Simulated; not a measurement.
**C₂H₇GeN: a few dozen steps of dynamics**

Aim: follow C₂H₇GeN for 50 steps at constant energy (1000 K) and see how far bonds stretch and how energy moves between motion and potential.

The runs use an electronic-structure code, Gaussian basis; revPBE/def2-SVP with D3(BJ) with three-body dispersion.

## 1. Structure used throughout

The geometry comes from an earlier relaxation with PBE0-D4/def2-TZVP; it is a stationary point, not always the lowest conformer.

SMILES `C1[CH2][GeH2][NH]1`, 11 atoms, charge 0, spin multiplicity 1.

Atoms are counted from 1 here; the program's logs count them from 0.

Bond lengths: C1–C2 1.546 Å, C1–N4 1.473 Å, C1–H5 1.098 Å, C1–H6 1.097 Å, C2–Ge3 1.968 Å, C2–H7 1.088 Å, C2–H8 1.090 Å, Ge3–N4 1.854 Å, Ge3–H9 1.549 Å, Ge3–H10 1.541 Å, N4–H11 1.009 Å. Angles: C2–C1–N4 100.8°, C2–C1–H5 110.0°, C2–C1–H6 113.4°, N4–C1–H5 113.2°, N4–C1–H6 112.1°, H5–C1–H6 107.4°, C1–C2–Ge3 86.7°, C1–C2–H7 115.4°, C1–C2–H8 113.0°, Ge3–C2–H7 118.5°, Ge3–C2–H8 112.4°, H7–C2–H8 109.4°, C2–Ge3–N4 74.9°, C2–Ge3–H9 116.7°, C2–Ge3–H10 121.5°, N4–Ge3–H9 117.1°, N4–Ge3–H10 114.8°, H9–Ge3–H10 108.7° and more.

## 2. The run

in.yaml reads:

```yaml
crystal:
  periodic: [false, false, false]
  atoms:
    - {symbol: C, position_ang: [-0.788425, -0.072638, -0.768399]}
    - {symbol: C, position_ang: [-0.067755, -1.108902, 0.123924]}
    - {symbol: Ge, position_ang: [0.953951, 0.404103, 0.859703]}
    - {symbol: N, position_ang: [-0.454663, 1.177631, -0.064134]}
    - {symbol: H, position_ang: [-0.388194, -0.114381, -1.790202]}
    - {symbol: H, position_ang: [-1.871265, -0.233150, -0.833422]}
    - {symbol: H, position_ang: [0.471392, -1.888910, -0.409501]}
    - {symbol: H, position_ang: [-0.725296, -1.564931, 0.863652]}
    - {symbol: H, position_ang: [2.376995, 0.624667, 0.289103]}
    - {symbol: H, position_ang: [0.976419, 0.701988, 2.371163]}
    - {symbol: H, position_ang: [-0.417759, 2.017624, -0.621487]}
basis:
  gaussian: {orbitals: def2-SVP}
hamiltonian: {xc: {name: revPBE}, dispersion: d3bjatm}
md: {timestep: 1 fs, n_steps: 50, ensemble: nve, temperature: 1000, initial_velocities: maxwell_boltzmann, seed: 270}
```

Started as:

```bash
dft run in.yaml --threads 4 --pin off --events-out ev --progress --plain --max-ram 10444MiB
```

What it wrote (excerpt; [...] marks lines left out):

```text
Functional definition: revPBE
  name "revPBE"
  cite "Zhang & Yang, Phys. Rev. Lett. 80, 890 (1998) doi:10.1103/PhysRevLett.80.890"
  cite "Perdew, Burke & Ernzerhof, Phys. Rev. Lett. 77, 3865 (1996) doi:10.1103/PhysRevLett.77.3865"
[...]
1245 factors; their error is unknown
[...]
mean field -60180.26054981 eV, -2211.5837835597 hartree, gradient 2.6e-5 eV, S^2 0.000000; 0 other end points of the search recorded, 0 dependent functions left out
[...]
reference -60180.26059441 eV, -2211.5837851989 hartree; 29, 29 occupied and 80, 80 virtual orbitals, 1245 factors
md step     0: t =     0.00 fs  T =  1000.0 K  F+E_penalty+E_count = -60180.82217284 eV  E_kin = 1.163340 eV  conserved = -60179.65883285 eV  (30 SCF iters)
[...]
md step    12: t =    12.00 fs  T =   503.4 K  F+E_penalty+E_count = -60180.19826012 eV  E_kin = 0.585570 eV  conserved = -60179.61268973 eV  (32 SCF iters, 3 dispersion substeps)
[...]
md step    24: t =    24.00 fs  T =   611.4 K  F+E_penalty+E_count = -60180.34820394 eV  E_kin = 0.711312 eV  conserved = -60179.63689155 eV  (32 SCF iters, 3 dispersion substeps)
[...]
md step    36: t =    36.00 fs  T =   471.4 K  F+E_penalty+E_count = -60180.15822629 eV  E_kin = 0.548407 eV  conserved = -60179.60981892 eV  (32 SCF iters, 3 dispersion substeps)
[...]
md step    48: t =    48.00 fs  T =   469.4 K  F+E_penalty+E_count = -60180.16482659 eV  E_kin = 0.546061 eV  conserved = -60179.61876601 eV  (31 SCF iters, 3 dispersion substeps)
[...]
md step    49: t =    49.00 fs  T =   598.8 K  F+E_penalty+E_count = -60180.33809159 eV  E_kin = 0.696662 eV  conserved = -60179.64142996 eV  (32 SCF iters, 3 dispersion substeps)
[...]
md step    50: t =    50.00 fs  T =   537.3 K  F+E_penalty+E_count = -60180.26775940 eV  E_kin = 0.625074 eV  conserved = -60179.64268552 eV  (30 SCF iters, 3 dispersion substeps)
Total energy: -60180.26780447 eV, -2211.5840501637 hartree
Atom 0 at    -0.806881    -0.099680    -0.843315 Å, force     0.421432     1.066008     3.227214 eV/Å
Atom 1 at    -0.098772    -1.085473     0.139360 Å, force    -0.309077    -1.303926     0.236927 eV/Å
Atom 2 at     0.958448     0.409592     0.858814 Å, force     0.707004    -0.200416     0.472559 eV/Å
Atom 3 at    -0.438302     1.141584    -0.039305 Å, force    -1.163301    -2.920169     0.977589 eV/Å
Atom 4 at    -0.261872    -0.016860    -1.770764 Å, force    -0.105670    -0.548385    -1.311369 eV/Å
Atom 5 at    -1.910589    -0.238226    -0.866474 Å, force     0.125651    -0.023398    -0.605276 eV/Å
Atom 6 at     0.382232    -1.923996    -0.390520 Å, force     0.101770    -0.315980     0.238857 eV/Å
Atom 7 at    -0.730249    -1.465097     1.024347 Å, force     0.401722     0.315817    -1.240779 eV/Å
Atom 8 at     2.382273     0.797775     0.445641 Å, force     0.554507    -0.034796    -0.622742 eV/Å
Atom 9 at     1.134685     0.587923     2.375667 Å, force    -0.460429     0.057407     0.510822 eV/Å
Atom 10 at    -0.536077     1.949833    -0.520840 Å, force    -0.273608     3.907838    -1.883802 eV/Å
Dipole moment:    -0.015863    -0.044893    -0.195221 e Å
```

Run time: 29 s. Hardware: 4 threads of Intel Xeon 6975P-C, shared host.

## 3. Frames and traces

Every 4 steps, with energies from the start:

```csv
time (fs),T (K),potential (meV),conserved (meV),N4–H11 (Å)
0.0,1000,0.0,0.00,1.009
4.0,665,407.5,17.84,1.054
8.0,282,881.6,46.82,1.146
12.0,503,623.9,46.14,0.923
16.0,456,671.8,39.44,1.186
20.0,554,537.1,17.81,1.002
24.0,611,474.0,21.94,1.065
28.0,468,655.7,36.61,1.161
32.0,402,756.6,60.91,0.911
36.0,471,663.9,49.01,1.173
40.0,639,427.7,8.22,0.969
44.0,607,483.4,26.29,1.085
48.0,469,657.3,40.07,1.114
```

Positions (Å) and forces (eV/Å) at 50.0 fs:

```xyz
11

C    -0.807   -0.100   -0.843    0.421    1.066    3.227
C    -0.099   -1.085    0.139   -0.309   -1.304    0.237
Ge    0.958    0.410    0.859    0.707   -0.200    0.473
N    -0.438    1.142   -0.039   -1.163   -2.920    0.978
H    -0.262   -0.017   -1.771   -0.106   -0.548   -1.311
H    -1.911   -0.238   -0.866    0.126   -0.023   -0.605
H     0.382   -1.924   -0.391    0.102   -0.316    0.239
H    -0.730   -1.465    1.024    0.402    0.316   -1.241
H     2.382    0.798    0.446    0.555   -0.035   -0.623
H     1.135    0.588    2.376   -0.460    0.057    0.511
H    -0.536    1.950   -0.521   -0.274    3.908   -1.884
```

## 4. Outcome

| quantity | value |
| --- | --- |
| length | 50 steps of 1.0 fs |
| temperature, first and last frame | 1000, 537 K |
| temperature, second half | mean 512 K, from 314 to 818 K |
| swing of the potential | 972 meV |
| largest change of the conserved energy | 65.02 meV |
| range of N4–H11 | 0.908 to 1.194 Å |

What this shows: From 1000 K at the start the temperature swings between 206 and 1000 K: with 11 atoms there is no steady value. The conserved energy moves by 65.02 meV, 6.7 % of the potential's swing. N4–H11 swings most, by 0.29 Å; no bond breaks. A run of 50 fs gives no averages.
